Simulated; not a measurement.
# MgCoGe (P4/nmm): reference runs, part 2 of 2

Earlier steps stand in the parts before.

### 3 Single point, PBE, collinear spin, ferromagnetic start (atoms moved at random, drawn with an rms of 0.05 Å)

The input, input.yaml:

```yaml
crystal:
  lattice:
    - [3.85971018, 0.0, 0.0]
    - [0.0, 3.85971018, 0.0]
    - [0.0, 0.0, 6.10747977]
  atoms:
    - { symbol: Ge, position: [0.496775, -0.011731, 0.226634] }
    - { symbol: Ge, position: [0.011825, 0.493729, 0.77768] }
    - { symbol: Co, position: [0.506268, 0.495419, 0.00217], spin: 2.0 }
    - { symbol: Co, position: [0.003949, 0.006515, -0.005373], spin: 2.0 }
    - { symbol: Mg, position: [0.50008, -0.008989, 0.676732] }
    - { symbol: Mg, position: [0.003686, 0.512291, 0.321391] }
hamiltonian:
  xc: pbe
  pseudopotentials: { kind: paw }
magnetization:
  spin_polarized: true
kpoints:
  mp_grid: { grid: [7, 7, 5] }
scf:
  occupations: { method: fermi_dirac, width: 0.05 }
output:
  forces: true
  stress: true
  eigenvalues: true
```

Potentials or basis: built-in PAW.

Run with:

```
> dft run input.yaml --threads 2 --pin off --max-ram 5120MiB --backend cpu --events-out ev --progress --plain --runs-dir out
```

The log of the run:

```text
Warning: RAYON_NUM_THREADS=2 ignored (pool sized by the plan → 2); use --threads N
Engine: dft, aarch64-unknown-linux-gnu
Pseudopotentials: kind: paw
Pseudopotential: Ge, paw, valence charge 14, recommended cutoff 420 eV (normal), Ge.paw
Pseudopotential: Co, paw, valence charge 17, recommended cutoff 420 eV (normal), Co.paw
Pseudopotential: Mg, paw, valence charge 10, recommended cutoff 420 eV (normal), Mg.paw
Functional definition: PBE
  parameter kappa = 0.804
  parameter beta = 0.06672455060314922
  exchange = pbe_x(kappa = kappa, mu = beta*pi^2/3)
  correlation = pbe_c(beta = beta)
Crystal: 6 atoms, lattice volume = 90.985 Å³
Basis set: ecut = 420 eV, 1805 PW (Γ), exchange–correlation on 54×54×90 points (8 copies of the dense FFT grid, shifted against one another)
Bands: 52, of which v1, the nominal top of the filled ones, is band 41 counted from 1 (40 counted from 0)
Symmetry: 1 space group operations
Space group: P1 (ITA 1), of the structure as read, at distance tolerance 4.5e-5 Å
Magnetic group: BNS 1.1 (UNI 1), of the structure as read, at distance tolerance 4.5e-5 Å
k-points: 123 of 245 (time reversal used)
Non-local potential: Ge, projectors of the file, l = 0: 2, l = 1: 2, l = 2: 3, l = 3: 1
Non-local potential: Co, projectors of the file, l = 0: 3, l = 1: 2, l = 2: 3, l = 3: 1
Non-local potential: Mg, projectors of the file, l = 0: 3, l = 1: 2, l = 2: 1
PAW form: soft (Blöchl's): semilocal exchange-correlation on the pseudo side does not see the compensation charge
PAW one-centre angular grid: Ge, 590 points (default); XC on 64 Gauss nodes
PAW one-centre angular grid: Co, 590 points (default); XC on 64 Gauss nodes
PAW one-centre angular grid: Mg, 110 points (default); XC on 64 Gauss nodes
Initial density: superposition of atomic densities (chi_scale 0.1, normalization cell, long waves kept (reshape's long-wave potential 0.06 eV rms))
Starting moments: Σ|m| = 4 μB on 2 of 6 sites
Initial wavefunctions: pseudopotential atomic-orbital guess
Functional: x = pbe(κ = 0.804, μ = 0.2195149727645171), c = pbe(β = 0.06672455060314922)
SCF iter   1: F=—  HF=-22691.013603 eV  |F-HF|=—  |Δ(HF+E_count)|=         —  Δρ=1.48e-1 (↑1.48e-1 ↓6.78e-2)  dr2=4.44e0  dr2_m=9.21e0  M=0.733 μB ∫|m|=0.956 μB  β_m=0.30  ethr=3.10e-3  ⟨swp⟩=6.1  Hψ=43735  notcnv=0  defer=18
Mixer restart at iter 1: flushing history
preconditioner: auto → Kerker (q_TF=auto, 2.681 Å⁻¹)  [metal: Δε(μ)=0.006 eV  Ē_g=15.739 eV  σ=0.050 eV  W_gap=0.03  n_scr=36 (ndim 8)  ℏωp=27.5 eV  f_vac=0.000  D(μ)=4.53/eV (n_scr^D=36)]
spin=Collinear: Kerker preconditioning applied to the charge; magnetization (m = ρ↑ − ρ↓) channel mixes plain (no charge-response kernel on spin).
SCF iter   2: F=—  HF=-22688.991075 eV  |F-HF|=—  |Δ(HF+E_count)|=    2.02e0  Δρ=8.16e-2 (↑7.09e-2 ↓8.16e-2)  dr2=1.40e0  dr2_m=4.70e0  M=0.697 μB ∫|m|=0.895 μB  β_m=0.50  ethr=3.10e-3  ⟨swp⟩=2.0  Hψ=19617  notcnv=0  defer=660
[... 16 lines left out ...]
WARN: the starting moments were not kept: the SCF closed with an absolute magnetisation of 3.8e-6 μB, where they sum to 4 μB in size (2 sites). That is at most 0.1 of that sum. Measured as dr2_m measures the in/out step, that magnetisation stands 1.0e-11 eV from none, at or under the dr2_threshold of 1.0e-7 eV: it is no larger than a step whose dr2_m would equal this threshold. The system may hold no moment; this SCF shows only that its start led to no more than that. To try another start: raise the starting moments (crystal.atoms[].spin, magnetization.per_species, magnetization.initial_magnetization, or on a non-collinear deck that types none of these the spinor_matrix: blocks that start its atoms; where the total moment is fixed, keep their sum and leave initial_magnetization as it is; typed ones take the place of any that the run laid by itself, positive ones on a crystal's lanthanoids without a Hubbard term where scf.initial_density.shell_occupations: [] is typed) or, if the notice of its spin-set hold's release reads "site moments contracting" or "site moments show no strong build", lengthen the hold (scf.mixing.spin_hold: { on: { confirm: 4 } }). Each may lead to a state that holds a moment. A second SCF, from the converged charge density, with the starting moments and any scf.initial_density.shell_occupations laid on it anew, would have followed, and was not run: the deck does not ask for one (magnetization.retry_lost_moments is false, the default). To let it run, set magnetization.retry_lost_moments: true and run the deck again, where that key's refused combinations let it; where memory then withholds it, that run's warning says so.
SCF converged after 17 iterations
Magnetization: -0.0000 μB (41.0000 up, 41.0000 down)
Absolute magnetization: 0.0000 μB (∫|ρ↑−ρ↓|, with the PAW one-centre terms)
Spin contamination: 0.0000 ħ² per cell (⟨S²⟩ above its minimum at these occupations)
Per-site moments (μB) at R_I (Å): [(1.2512555922282794e-7, 0.9673385371140762), (1.2465536355662507e-7, 0.9490051764718859), (-1.4527753824126932e-6, 0.9673385371140762), (-1.19400892136951e-6, 0.9490051764718859), (3.6052134069090274e-8, 1.1251555648880744), (3.34986815278569e-8, 1.116960861085337)]
Free energy (F): -22691.529408 eV
Harris-Foulkes:  -22691.529408 eV  (|F-HF|=1.79e-8)
Internal energy: -22691.507802 eV  (E = F + TS)
E sigma→0 (E₀):  -22691.518605 eV
Entropy (-TS):   -0.021606 eV (-3.601 meV/atom)
Fermi energy:    12.105425 eV
--- Per-component energies (eV) ---
  E_band       = -1483.019129
  E_kinetic    = 1292.114801
  E_local      = -15924.428812  (includes V_loc(G=0)·N_el)
  E_nonlocal   = 1943.475649
  E_hartree    = 6747.363892
  E_xc         = -530.703345
  E_vxc        = -619.404070  (∫ρ·V_xc dr)
  E_paw        = -7660.478416  (= ΣΔE_a)
  E_vpaw       = -1669.497854  (= ΣTr[D̂ρ^β])
  E_aug_tail   = 0.000806  (compensation charges beyond the density's cutoff)
  E_ewald      = -8558.852377
  E_smearing   = -0.021606  (= −TS)
  E_closure    = 0.000000  (closes the sum)
  Σ components = -22691.529408   (vs F -22691.529408, Δ=0.00e0)
--- Forces (eV/Å), atoms counted from 1 ---
  atom   1  Ge     0.26649797     0.51684143    -0.00472666
  atom   2  Ge    -0.30285474     0.34565862    -0.42960884
  atom   3  Co     0.07834641    -0.05764588    -0.05627471
  atom   4  Co    -0.12125133    -0.50997356     0.42177505
  atom   5  Mg     0.15174287     0.04663151     0.02577415
  atom   6  Mg    -0.07248415    -0.34151590     0.04306552
  max |Σ_I F_I| component: 4.51e-6 eV/Å
--- Stress (GPa, compression-positive) ---
        3.010620       0.091586       0.457886
        0.091586       3.801944      -0.734226
        0.457886      -0.734226       3.671185
  P = ⅓ Tr σ = 3.4946 GPa (34.946 kbar)
--- Band table (eV; the first three rows and the last of 246) ---
  k-point 0 ↑: bands = ["-82.6304", "-82.6190", "-63.7203", "-63.7120", "-46.0241", "-46.0046", "-45.9630", "-45.9430", "-45.8626", "-45.8495", "-30.4882", "-30.4861", "-30.4797", "-30.4774", "-30.4517", "-30.4419", "-12.1550", "-12.1430", "-12.1422", "-12.1358", "-12.1329", "-12.1277", "-12.1256", "-12.1233", "-12.1219", "-12.1127", "0.6444", "3.0440", "6.3721", "8.0551", "8.9355", "8.9636", "9.4251", "10.0902", "10.1505", "10.6777", "10.6895", "11.4084", "11.4165", "11.5483", "12.0766", "13.4692", "15.1188", "15.3363", "15.4315", "15.5693", "16.2006", "16.7175", "17.0147", "17.0354", "19.8439", "20.1874"]
  k-point 1 ↑: bands = ["-82.6304", "-82.6190", "-63.7203", "-63.7120", "-46.0241", "-46.0046", "-45.9630", "-45.9430", "-45.8626", "-45.8495", "-30.4882", "-30.4861", "-30.4797", "-30.4774", "-30.4517", "-30.4420", "-12.1549", "-12.1430", "-12.1423", "-12.1356", "-12.1327", "-12.1279", "-12.1257", "-12.1235", "-12.1219", "-12.1127", "0.7539", "2.7304", "6.7174", "8.1076", "8.8934", "8.9211", "9.4252", "10.1700", "10.2337", "10.6960", "10.7659", "11.4485", "11.4581", "11.5629", "12.0766", "12.8420", "14.7673", "14.7802", "15.3562", "15.5050", "16.2834", "16.6273", "17.9548", "17.9709", "18.6634", "21.3280"]
  k-point 2 ↑: bands = ["-82.6303", "-82.6190", "-63.7203", "-63.7120", "-46.0241", "-46.0046", "-45.9630", "-45.9430", "-45.8626", "-45.8495", "-30.4882", "-30.4861", "-30.4797", "-30.4774", "-30.4516", "-30.4420", "-12.1548", "-12.1429", "-12.1424", "-12.1352", "-12.1323", "-12.1282", "-12.1259", "-12.1238", "-12.1217", "-12.1127", "1.0033", "2.2143", "7.2056", "8.2398", "8.8348", "8.8608", "9.4255", "10.2887", "10.3566", "10.7429", "11.0205", "11.4877", "11.5643", "11.6282", "11.9199", "12.0767", "14.1102", "14.1218", "15.1255", "15.7255", "16.0827", "16.5440", "19.0971", "19.5571", "19.5858", "20.6355"]
  k-point 122 ↓: bands = ["-82.6258", "-82.6234", "-63.7202", "-63.7120", "-46.0097", "-45.9961", "-45.9729", "-45.9576", "-45.8573", "-45.8548", "-30.4885", "-30.4876", "-30.4801", "-30.4795", "-30.4509", "-30.4422", "-12.1468", "-12.1455", "-12.1387", "-12.1353", "-12.1343", "-12.1303", "-12.1282", "-12.1246", "-12.1178", "-12.1090", "2.3514", "2.9783", "6.6126", "6.9799", "8.5060", "8.9283", "9.3348", "9.5409", "9.9383", "10.1308", "10.7090", "10.8102", "10.8626", "10.9271", "11.8437", "12.3092", "12.9887", "13.3655", "15.5930", "16.2801", "17.5420", "17.9417", "18.1845", "18.6476", "19.1150", "19.7743"]
```

It took 1.9 min on 2 threads of Arm Neoverse V1, shared host; peak memory 0.95 GiB.

Results:

| Quantity | Value |
| --- | --- |
| Free energy | -22691.5294 eV |
| Pressure | 3.5 GPa |
| Largest force | 0.673 eV/Å |
| Band gap on the k mesh | none (metal or under the smearing width) |
| Net moment | 0.00 μB per cell |
| Absolute moment | 0.00 μB per cell |

Forces in eV/Å, atoms in the order of the input:
```
Ge   0.266  0.517 -0.005
Ge  -0.303  0.346 -0.430
Co   0.078 -0.058 -0.056
Co  -0.121 -0.510  0.422
Mg   0.152  0.047  0.026
Mg  -0.072 -0.342  0.043
```

Caveat: the starting moments collapsed, and a magnetic state may lie lower; the starting moments weren't kept.
